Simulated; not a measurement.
# C6H17NO3Zr: single points with varied inputs

Aim: run C6H17NO3Zr under a spread of inputs, and see what each costs and gives.

Method: the settings change from run to run; program: unnamed code, Gaussian basis.

### Step 1. The relaxed structure

An earlier PBE0-D4 in a triple-zeta def2 set relaxation fixed the geometry. Zr takes a core potential in def2 sets; no spin-orbit term is included.

SMILES `C[O][Zr]([OH])([O]C(C)C)[N](C)C`, 28 atoms, charge 0, spin multiplicity 1.

Atoms are counted from 1 here; the program's logs count them from 0.

Bond lengths: C1–O2 1.386 Å, C1–H12 1.096 Å, C1–H13 1.096 Å, C1–H14 1.096 Å, O2–Zr3 1.930 Å, Zr3–O4 1.952 Å, Zr3–O5 1.930 Å, Zr3–N9 2.042 Å, O4–H15 0.952 Å, O5–C6 1.398 Å, C6–C7 1.518 Å, C6–C8 1.517 Å, C6–H16 1.100 Å, C7–H17 1.094 Å, C7–H18 1.092 Å, C7–H19 1.093 Å, C8–H20 1.092 Å, C8–H21 1.093 Å and more. Angles: O2–C1–H12 111.0°, O2–C1–H13 111.0°, O2–C1–H14 110.5°, H12–C1–H13 108.1°, H12–C1–H14 108.0°, H13–C1–H14 108.1°, C1–O2–Zr3 169.2°, O2–Zr3–O4 108.8°, O2–Zr3–O5 114.3°, O2–Zr3–N9 107.1°, O4–Zr3–O5 109.3°, O4–Zr3–N9 110.7°, O5–Zr3–N9 106.5°, Zr3–O4–H15 152.1°, Zr3–O5–C6 163.5°, O5–C6–C7 110.1°, O5–C6–C8 109.9°, O5–C6–H16 107.5° and more.

### Step 2. wB97X-V/STO-3G

Options: a point charge of 2.00 e beside it.

Input file in.yaml:

```yaml
crystal:
  periodic: [false, false, false]
  atoms:
    - {symbol: C, position_ang: [-1.672375, -2.990955, -1.096758]}
    - {symbol: O, position_ang: [-0.743009, -1.997824, -0.832360]}
    - {symbol: Zr, position_ang: [0.339999, -0.407800, -0.676656]}
    - {symbol: O, position_ang: [0.738433, 0.260590, -2.466687]}
    - {symbol: O, position_ang: [-0.465303, 1.002668, 0.366435]}
    - {symbol: C, position_ang: [-1.313157, 2.017034, 0.819858]}
    - {symbol: C, position_ang: [-2.751015, 1.531501, 0.821614]}
    - {symbol: C, position_ang: [-1.130787, 3.261825, -0.028249]}
    - {symbol: N, position_ang: [2.055934, -0.941144, 0.293609]}
    - {symbol: C, position_ang: [2.808822, -0.068729, 1.158266]}
    - {symbol: C, position_ang: [2.661165, -2.241884, 0.160662]}
    - {symbol: H, position_ang: [-2.632790, -2.768556, -0.617402]}
    - {symbol: H, position_ang: [-1.843992, -3.090924, -2.174912]}
    - {symbol: H, position_ang: [-1.320793, -3.957280, -0.717127]}
    - {symbol: H, position_ang: [1.345981, 0.493823, -3.162089]}
    - {symbol: H, position_ang: [-1.023821, 2.251975, 1.854674]}
    - {symbol: H, position_ang: [-3.072784, 1.302041, -0.198490]}
    - {symbol: H, position_ang: [-2.847835, 0.626977, 1.425506]}
    - {symbol: H, position_ang: [-3.420427, 2.292910, 1.229385]}
    - {symbol: H, position_ang: [-0.088108, 3.585193, -0.012658]}
    - {symbol: H, position_ang: [-1.752572, 4.080699, 0.342035]}
    - {symbol: H, position_ang: [-1.409625, 3.055711, -1.065298]}
    - {symbol: H, position_ang: [2.313055, 0.900557, 1.259890]}
    - {symbol: H, position_ang: [2.914960, -0.492461, 2.168783]}
    - {symbol: H, position_ang: [3.824310, 0.113156, 0.774076]}
    - {symbol: H, position_ang: [2.057966, -2.890109, -0.482159]}
    - {symbol: H, position_ang: [2.758880, -2.745875, 1.134463]}
    - {symbol: H, position_ang: [3.668889, -2.183108, -0.278430]}
basis:
  gaussian: {orbitals: STO-3G, point_charges: [{charge: 2.00, position_ang: [8.413, 0.102, -0.685]}]}
hamiltonian: {xc: {name: wB97X-V}}
```

On the command line:

```bash
dft run in.yaml --threads 11 --pin off --events-out ev --progress --plain --max-ram 174080MiB --backend cpu
```

Output:

```text
Functional definition: wB97X-V
  name "wB97X-V"
  cite "Mardirossian & Head-Gordon, Phys. Chem. Chem. Phys. 16, 9904 (2014) doi:10.1039/C3CP54374A"
  cite "Becke, J. Chem. Phys. 107, 8554 (1997) doi:10.1063/1.475007"
  cite "Vydrov & Van Voorhis, J. Chem. Phys. 133, 244103 (2010) doi:10.1063/1.3521275"
  parameter omega = 0.3/bohr
  parameter cx = 0.167
  parameter cx1 = 0.603
  parameter cx2 = 1.194
  parameter css0 = 0.556
  parameter css1 = -0.257
  parameter cos0 = 1.219
  parameter cos1 = -1.850
  parameter b = 6.0
  parameter c = 0.01
  exchange = spin_sum(e_x_unif_sr(omega)*poly(b97_u_x, 1 - cx, cx1, cx2)) + cx*exact_x_sr(omega) + exact_x_lr(omega)
  correlation = spin_sum(e_c_pw_same_spin*poly(b97_u_same, css0, css1))
      + integral(e_c_pw_opposite_spin*poly(b97_u_opposite, cos0, cos1)) + vv10(b, c)
1294 factors; integrals over basis functions are off by at most 8.4e-5 eV
437 factors; integrals over basis functions are off by at most 1.7e-6 eV
mean field evaluation 1: about -109317.0666 eV, gradient 3.5e1 eV
mean field evaluation 2: about -109319.1004 eV, gradient 2.8e1 eV
mean field evaluation 4: about -109321.0915 eV, gradient 1.6e0 eV
mean field evaluation 8: about -109320.9256 eV, gradient 1.6e-1 eV
mean field evaluation 16: about -109320.9257 eV, gradient 4.4e-5 eV
mean field -109320.92568515 eV, -4017.4699185446 hartree, gradient 4.3e-5 eV, S^2 0.000000; 0 other end points of the search recorded, 0 dependent functions left out
reference -109320.92568298 eV, -4017.4699184646 hartree; 62, 62 occupied and 32, 32 virtual orbitals, 1294 factors
Total energy: -109320.92568298 eV, -4017.4699184646 hartree
```

Wall time 3.3 s (11 threads of AMD EPYC 7R13, shared host).

### Step 3. LC-wPBE/def2-mTZVP

Options: unrestricted orbitals, the search for lower states set to off.

in.yaml: that of step 2 with these lines changed.

```diff
@@ -32,3 +32,6 @@
 basis:
-  gaussian: {orbitals: STO-3G, point_charges: [{charge: 2.00, position_ang: [8.413, 0.102, -0.685]}]}
-hamiltonian: {xc: {name: wB97X-V}}
+  gaussian: {orbitals: def2-mTZVP}
+magnetization: {spin_polarized: true, initial_magnetization: 0}
+hamiltonian: {xc: {name: LC-wPBE}}
+scf: {lower_state_search: off}
+output: {forces: true}
```

On the command line:

```bash
dft run in.yaml --threads 11 --pin off --events-out ev --progress --plain --max-ram 174080MiB --backend cuda --devices 0, --max-vram 75GiB
```

Output:

```text
Functional definition: LC-wPBE
  name "LC-wPBE"
  cite "Vydrov & Scuseria, J. Chem. Phys. 125, 234109 (2006) doi:10.1063/1.2409292"
  cite "Heyd & Scuseria, J. Chem. Phys. 120, 7274 (2004) doi:10.1063/1.1668634"
  cite "Ernzerhof & Perdew, J. Chem. Phys. 109, 3313 (1998) doi:10.1063/1.476928"
  cite "Perdew, Burke & Ernzerhof, Phys. Rev. Lett. 77, 3865 (1996) doi:10.1103/PhysRevLett.77.3865"
  parent pbe
  parameter omega = 0.4/bohr
  exchange = pbe_x_sr(omega) + exact_x_lr(omega)
  correlation = pbe_c
these checks for a lower state are left out or cut short: stability, starts, cluster_reference, orbital_swaps, neighbouring_geometries, increment
2767 factors; their error is unknown
1048 factors; integrals over basis functions are off by at most 1.6e-5 eV
mean field evaluation 1: about -15393.5515 eV, gradient 7.4e1 eV
mean field evaluation 2: about -15386.9164 eV, gradient 8.9e1 eV
mean field evaluation 4: about -15413.0736 eV, gradient 2.7e0 eV
mean field evaluation 8: about -15413.1154 eV, gradient 8.6e-2 eV
mean field evaluation 16: about -15412.9522 eV, gradient 4.7e-4 eV
mean field -15412.95220983 eV, -566.4155464369 hartree, gradient 6.8e-6 eV, S^2 0.000000; 0 other end points of the search recorded, 0 dependent functions left out
the calculation of the forces begins
reference -15412.95220984 eV, -566.4155464375 hartree; 48, 48 occupied and 241, 241 virtual orbitals, 2767 factors
Total energy: -15412.95220984 eV, -566.4155464375 hartree
Atom 0 at    -1.672375    -2.990955    -1.096758 Å, force    -0.174882    -0.185718    -0.059678 eV/Å
Atom 1 at    -0.743009    -1.997824    -0.832360 Å, force    -0.048518    -0.118524     0.020892 eV/Å
Atom 2 at     0.339999    -0.407800    -0.676656 Å, force     0.188207    -0.031949     0.081931 eV/Å
Atom 3 at     0.738433     0.260590    -2.466687 Å, force    -0.198760     0.072843    -0.172502 eV/Å
Atom 4 at    -0.465303     1.002668     0.366435 Å, force    -0.029728     0.083822     0.103014 eV/Å
Atom 5 at    -1.313157     2.017034     0.819858 Å, force    -0.105677     0.163884     0.133574 eV/Å
Atom 6 at    -2.751015     1.531501     0.821614 Å, force    -0.000548     0.004696    -0.020903 eV/Å
Atom 7 at    -1.130787     3.261825    -0.028249 Å, force    -0.014884    -0.006139    -0.011823 eV/Å
Atom 8 at     2.055934    -0.941144     0.293609 Å, force    -0.010999     0.001338    -0.001843 eV/Å
Atom 9 at     2.808822    -0.068729     1.158266 Å, force     0.136730     0.075616     0.122138 eV/Å
Atom 10 at     2.661165    -2.241884     0.160662 Å, force     0.121053    -0.158636     0.016294 eV/Å
Atom 11 at    -2.632790    -2.768556    -0.617402 Å, force     0.064329    -0.020779    -0.031832 eV/Å
Atom 12 at    -1.843992    -3.090924    -2.174912 Å, force     0.009533     0.002618     0.073210 eV/Å
Atom 13 at    -1.320793    -3.957280    -0.717127 Å, force    -0.033483     0.060457    -0.028551 eV/Å
Atom 14 at     1.345981     0.493823    -3.162089 Å, force     0.213408     0.033065    -0.118962 eV/Å
Atom 15 at    -1.023821     2.251975     1.854674 Å, force    -0.032938    -0.009023    -0.084437 eV/Å
Atom 16 at    -3.072784     1.302041    -0.198490 Å, force     0.012128     0.016144     0.065067 eV/Å
Atom 17 at    -2.847835     0.626977     1.425506 Å, force     0.003821     0.050404    -0.032662 eV/Å
Atom 18 at    -3.420427     2.292910     1.229385 Å, force     0.029951    -0.041026    -0.020737 eV/Å
Atom 19 at    -0.088108     3.585193    -0.012658 Å, force    -0.057381    -0.015390    -0.002720 eV/Å
Atom 20 at    -1.752572     4.080699     0.342035 Å, force     0.032976    -0.036799    -0.022606 eV/Å
Atom 21 at    -1.409625     3.055711    -1.065298 Å, force     0.017267     0.019366     0.062576 eV/Å
Atom 22 at     2.313055     0.900557     1.259890 Å, force     0.044130    -0.047526     0.008983 eV/Å
Atom 23 at     2.914960    -0.492461     2.168783 Å, force    -0.020526     0.037441    -0.083854 eV/Å
Atom 24 at     3.824310     0.113156     0.774076 Å, force    -0.087292    -0.009699     0.022101 eV/Å
Atom 25 at     2.057966    -2.890109    -0.482159 Å, force     0.047579     0.018157     0.038023 eV/Å
Atom 26 at     2.758880    -2.745875     1.134463 Å, force    -0.019044     0.042116    -0.081791 eV/Å
Atom 27 at     3.668889    -2.183108    -0.278430 Å, force    -0.086452    -0.000758     0.027096 eV/Å
Dipole moment:    -0.028516     0.016857     0.002984 e Å
Checks for a lower state left out: stability, starts, cluster_reference, orbital_swaps, neighbouring_geometries, increment
```

It took 2.7 s on 1 × H100 with 11 threads of AMD EPYC 7R13, shared host.

Largest force 0.273 eV/Å, dipole 0.16 D, ⟨S²⟩ 0.000.

### Step 4. PBE-QIDH/cc-pVTZ-DK

in.yaml: that of step 3 with these lines changed.

```diff
@@ -32,6 +32,4 @@
 basis:
-  gaussian: {orbitals: def2-mTZVP}
-magnetization: {spin_polarized: true, initial_magnetization: 0}
-hamiltonian: {xc: {name: LC-wPBE}}
-scf: {lower_state_search: off}
+  gaussian: {orbitals: cc-pVTZ-DK}
+hamiltonian: {xc: {name: PBE-QIDH}}
 output: {forces: true}
```

The command is unchanged.

Output:

```text
Functional definition: PBE-QIDH
  name "PBE-QIDH"
  cite "Brémond, Sancho-García, Pérez-Jiménez & Adamo, J. Chem. Phys. 141, 031101 (2014) doi:10.1063/1.4890314"
  cite "Perdew, Burke & Ernzerhof, Phys. Rev. Lett. 77, 3865 (1996) doi:10.1103/PhysRevLett.77.3865"
  parameter a = 3^(-1/3)
  parameter c = 1/3
  exchange = (1 - a)*pbe_x + a*exact_x
  correlation = (1 - c)*pbe_c + c*(mp2_os + mp2_ss)
3640 factors; integrals over basis functions are off by at most 1.1e-3 eV
mean field evaluation 1: about -111988.4410 eV, gradient 8.8e1 eV
mean field evaluation 2: about -111988.6916 eV, gradient 8.8e1 eV
mean field evaluation 4: about -112003.2832 eV, gradient 1.1e1 eV
mean field evaluation 8: about -112003.5315 eV, gradient 8.6e-1 eV
mean field evaluation 16: about -112003.5328 eV, gradient 3.5e-4 eV
mean field -112003.53280863 eV, -4116.0539119960 hartree, gradient 6.1e-6 eV, S^2 0.000000; 0 other end points of the search recorded, 0 dependent functions left out
24 core orbitals not correlated: weight in the atoms' cores, before any rotation towards them, 1.000 or more for the frozen orbitals, at most 0.000 for the correlated occupied ones
reference -112003.53283486 eV, -4116.0539129598 hartree; 38, 38 occupied and 553, 553 virtual orbitals, 3640 factors
second order -72.11032557 eV of doubles, -0.00000000 eV of singles
the calculation of the forces begins
Total energy: -112027.56961005 eV, -4116.9372481554 hartree
Relativity: scalar
Atom 0 at    -1.672375    -2.990955    -1.096758 Å, force    -0.128130    -0.158446    -0.034147 eV/Å
Atom 1 at    -0.743009    -1.997824    -0.832360 Å, force     0.083635     0.168931    -0.009523 eV/Å
Atom 2 at     0.339999    -0.407800    -0.676656 Å, force    -0.009174    -0.026839     0.005869 eV/Å
Atom 3 at     0.738433     0.260590    -2.466687 Å, force     0.087151    -0.007742     0.003116 eV/Å
Atom 4 at    -0.465303     1.002668     0.366435 Å, force     0.000796    -0.091351    -0.142666 eV/Å
Atom 5 at    -1.313157     2.017034     0.819858 Å, force    -0.014327     0.096946     0.161565 eV/Å
Atom 6 at    -2.751015     1.531501     0.821614 Å, force    -0.035543    -0.025958    -0.023421 eV/Å
Atom 7 at    -1.130787     3.261825    -0.028249 Å, force     0.007300     0.018713    -0.044828 eV/Å
Atom 8 at     2.055934    -0.941144     0.293609 Å, force    -0.123298     0.038979    -0.060624 eV/Å
Atom 9 at     2.808822    -0.068729     1.158266 Å, force     0.124768     0.053193     0.106107 eV/Å
Atom 10 at     2.661165    -2.241884     0.160662 Å, force     0.111677    -0.130191     0.020636 eV/Å
Atom 11 at    -2.632790    -2.768556    -0.617402 Å, force     0.196482    -0.033081    -0.088967 eV/Å
Atom 12 at    -1.843992    -3.090924    -2.174912 Å, force     0.042868     0.029778     0.213041 eV/Å
Atom 13 at    -1.320793    -3.957280    -0.717127 Å, force    -0.061965     0.194968    -0.071277 eV/Å
Atom 14 at     1.345981     0.493823    -3.162089 Å, force    -0.143655    -0.062344     0.188041 eV/Å
Atom 15 at    -1.023821     2.251975     1.854674 Å, force    -0.057497    -0.048417    -0.208524 eV/Å
Atom 16 at    -3.072784     1.302041    -0.198490 Å, force     0.068456     0.043762     0.168293 eV/Å
Atom 17 at    -2.847835     0.626977     1.425506 Å, force     0.027769     0.155965    -0.103608 eV/Å
Atom 18 at    -3.420427     2.292910     1.229385 Å, force     0.121097    -0.114609    -0.066751 eV/Å
Atom 19 at    -0.088108     3.585193    -0.012658 Å, force    -0.176817    -0.065268     0.001919 eV/Å
Atom 20 at    -1.752572     4.080699     0.342035 Å, force     0.095581    -0.143230    -0.051743 eV/Å
Atom 21 at    -1.409625     3.055711    -1.065298 Å, force     0.043599     0.021277     0.180482 eV/Å
Atom 22 at     2.313055     0.900557     1.259890 Å, force     0.070090    -0.165554    -0.028425 eV/Å
Atom 23 at     2.914960    -0.492461     2.168783 Å, force    -0.024467     0.064106    -0.188436 eV/Å
Atom 24 at     3.824310     0.113156     0.774076 Å, force    -0.188077    -0.043137     0.058778 eV/Å
Atom 25 at     2.057966    -2.890109    -0.482159 Å, force     0.088031     0.120823     0.104160 eV/Å
Atom 26 at     2.758880    -2.745875     1.134463 Å, force    -0.021790     0.104522    -0.169608 eV/Å
Atom 27 at     3.668889    -2.183108    -0.278430 Å, force    -0.184561     0.004205     0.080540 eV/Å
Dipole moment:    -0.017418     0.009959     0.009657 e Å
```

It took 12 s on 1 × H100 with 11 threads of AMD EPYC 7R13, shared host; peak host memory 5.8 GiB.

Largest force 0.245 eV/Å, dipole 0.11 D.

### Step 5. revPBE/ANO-RCC-VTZP

Set apart from the defaults: finite nuclei.

in.yaml: that of step 4 with these lines changed.

```diff
@@ -32,4 +32,4 @@
 basis:
-  gaussian: {orbitals: cc-pVTZ-DK}
-hamiltonian: {xc: {name: PBE-QIDH}}
+  gaussian: {orbitals: ANO-RCC-VTZP, nuclear_model: gaussian}
+hamiltonian: {xc: {name: revPBE}}
 output: {forces: true}
```

Launched as before.

Output:

```text
Functional definition: revPBE
  name "revPBE"
  cite "Zhang & Yang, Phys. Rev. Lett. 80, 890 (1998) doi:10.1103/PhysRevLett.80.890"
  cite "Perdew, Burke & Ernzerhof, Phys. Rev. Lett. 77, 3865 (1996) doi:10.1103/PhysRevLett.77.3865"
  parameter kappa = 1.245
  parameter beta = 0.06672455060314922
  exchange = pbe_x(kappa = kappa, mu = beta*pi^2/3)
  correlation = pbe_c(beta = beta)
3715 factors; their error is unknown
mean field evaluation 1: about -112012.0500 eV, gradient 1.5e2 eV
mean field evaluation 2: about -111685.8498 eV, gradient 3.9e2 eV
mean field evaluation 4: about -112052.9287 eV, gradient 4.1e1 eV
mean field evaluation 8: about -112056.0478 eV, gradient 7.4e-1 eV
mean field evaluation 16: about -112055.9667 eV, gradient 1.6e-2 eV
mean field -112055.96671436 eV, -4117.9808224906 hartree, gradient 4.7e-5 eV, S^2 0.000000; 0 other end points of the search recorded, 0 dependent functions left out
the calculation of the forces begins
reference -112055.96688490 eV, -4117.9808287576 hartree; 62, 62 occupied and 544, 544 virtual orbitals, 3715 factors
Total energy: -112055.96688490 eV, -4117.9808287576 hartree
Relativity: scalar
Atom 0 at    -1.672375    -2.990955    -1.096758 Å, force    -0.263056    -0.263596    -0.078654 eV/Å
Atom 1 at    -0.743009    -1.997824    -0.832360 Å, force     0.194888     0.093616     0.089800 eV/Å
Atom 2 at     0.339999    -0.407800    -0.676656 Å, force     0.002261    -0.023129     0.026399 eV/Å
Atom 3 at     0.738433     0.260590    -2.466687 Å, force    -0.229818     0.069217    -0.154064 eV/Å
Atom 4 at    -0.465303     1.002668     0.366435 Å, force     0.283561    -0.209385     0.042669 eV/Å
Atom 5 at    -1.313157     2.017034     0.819858 Å, force    -0.128060     0.218121     0.209555 eV/Å
Atom 6 at    -2.751015     1.531501     0.821614 Å, force    -0.264663    -0.069705     0.039433 eV/Å
Atom 7 at    -1.130787     3.261825    -0.028249 Å, force     0.033031     0.245966    -0.119174 eV/Å
Atom 8 at     2.055934    -0.941144     0.293609 Å, force    -0.149728     0.045033    -0.066362 eV/Å
Atom 9 at     2.808822    -0.068729     1.158266 Å, force     0.134670     0.223428     0.178155 eV/Å
Atom 10 at     2.661165    -2.241884     0.160662 Å, force     0.098834    -0.294100    -0.059820 eV/Å
Atom 11 at    -2.632790    -2.768556    -0.617402 Å, force    -0.255017     0.026153     0.109624 eV/Å
Atom 12 at    -1.843992    -3.090924    -2.174912 Å, force    -0.063632    -0.050053    -0.265661 eV/Å
Atom 13 at    -1.320793    -3.957280    -0.717127 Å, force     0.063640    -0.256947     0.085383 eV/Å
Atom 14 at     1.345981     0.493823    -3.162089 Å, force     0.334709     0.118503    -0.366518 eV/Å
Atom 15 at    -1.023821     2.251975     1.854674 Å, force     0.065119     0.060990     0.251477 eV/Å
Atom 16 at    -3.072784     1.302041    -0.198490 Å, force    -0.096457    -0.051472    -0.197198 eV/Å
Atom 17 at    -2.847835     0.626977     1.425506 Å, force    -0.051253    -0.187776     0.131053 eV/Å
Atom 18 at    -3.420427     2.292910     1.229385 Å, force    -0.166414     0.147437     0.091075 eV/Å
Atom 19 at    -0.088108     3.585193    -0.012658 Å, force     0.214771     0.098332    -0.007890 eV/Å
Atom 20 at    -1.752572     4.080699     0.342035 Å, force    -0.121002     0.195914     0.064121 eV/Å
Atom 21 at    -1.409625     3.055711    -1.065298 Å, force    -0.053180    -0.008391    -0.218432 eV/Å
Atom 22 at     2.313055     0.900557     1.259890 Å, force    -0.070321     0.202369     0.036513 eV/Å
Atom 23 at     2.914960    -0.492461     2.168783 Å, force     0.046273    -0.077182     0.252441 eV/Å
Atom 24 at     3.824310     0.113156     0.774076 Å, force     0.250025     0.060629    -0.065334 eV/Å
Atom 25 at     2.057966    -2.890109    -0.482159 Å, force    -0.095174    -0.149584    -0.128273 eV/Å
Atom 26 at     2.758880    -2.745875     1.134463 Å, force     0.040796    -0.146507     0.220698 eV/Å
Atom 27 at     3.668889    -2.183108    -0.278430 Å, force     0.245196    -0.017882    -0.101015 eV/Å
Dipole moment:    -0.018522     0.020675     0.022824 e Å
```

It took 9 s on 1 × H100 with 11 threads of AMD EPYC 7R13, shared host; peak host memory 1.9 GiB.

Largest force 0.510 eV/Å, dipole 0.17 D.

(Continued in part 2 of 2.)
